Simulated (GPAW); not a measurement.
The system is SnTe3.

```xyz
4
Lattice="0.0000 3.8612 3.8612 3.8612 0.0000 3.8612 3.8612 3.8612 0.0000" Properties=species:S:1:pos:R:3 pbc="T T T"
Te    3.8612    3.8612    3.8612
Te    5.7918    5.7918    5.7918
Te    1.9306    1.9306    1.9306
Sn    0.0000    0.0000    0.0000
```

The cell comes from a database or a generator and needn't be the stable form of this composition.

| Property | Result |
| --- | --- |
| Program | GPAW 26.7.0 |
| Task | relaxation of cell and atoms |
| Functional | PBEsol |
| Potentials or basis | PAW data sets generated in the run's folder for this functional |
| Cutoff | 600 eV |
| Basis | pw |
| k mesh | 6 × 6 × 6 |
| Occupations | fermi-dirac, width 0.05 eV |
| Spin | no spin polarisation |

At the start: pressure -3.2 GPa; volume 28.78 Å³/atom.

Where does the relaxation end?

Over 4 steps the energy falls by 18.3 meV/atom and the volume is 26.96 Å³/atom (-6.3 %); space group Fm-3m (No. 225, to 0.05 Å).

Step by step:
```csv
step,energy change (eV),largest force (eV/Å),pressure (GPa),volume (Å³)
1,0.0000,0.0000,-3.21,115.13
2,-0.0132,0.0000,-2.94,114.43
3,-0.0730,0.0000,0.21,107.42
4,-0.0734,0.0000,-0.01,107.85
```

Final structure:
```
Te Sn
1.0
     0.00000    3.77804    3.77804
     3.77804    0.00000    3.77804
     3.77804    3.77804    0.00000
Te Sn
3 1
Direct
  0.50000 0.50000 0.50000
  0.75000 0.75000 0.75000
  0.25000 0.25000 0.25000
  0.00000 0.00000 0.00000
```

Caveat: the real-space grid changes only in steps as the cell moves.

The PBEsol cell relaxation behind this (4 atoms in its input) needed 2.1 min (wall time) on one thread of Arm Neoverse V1. The host was shared with other jobs, which can slow a run.
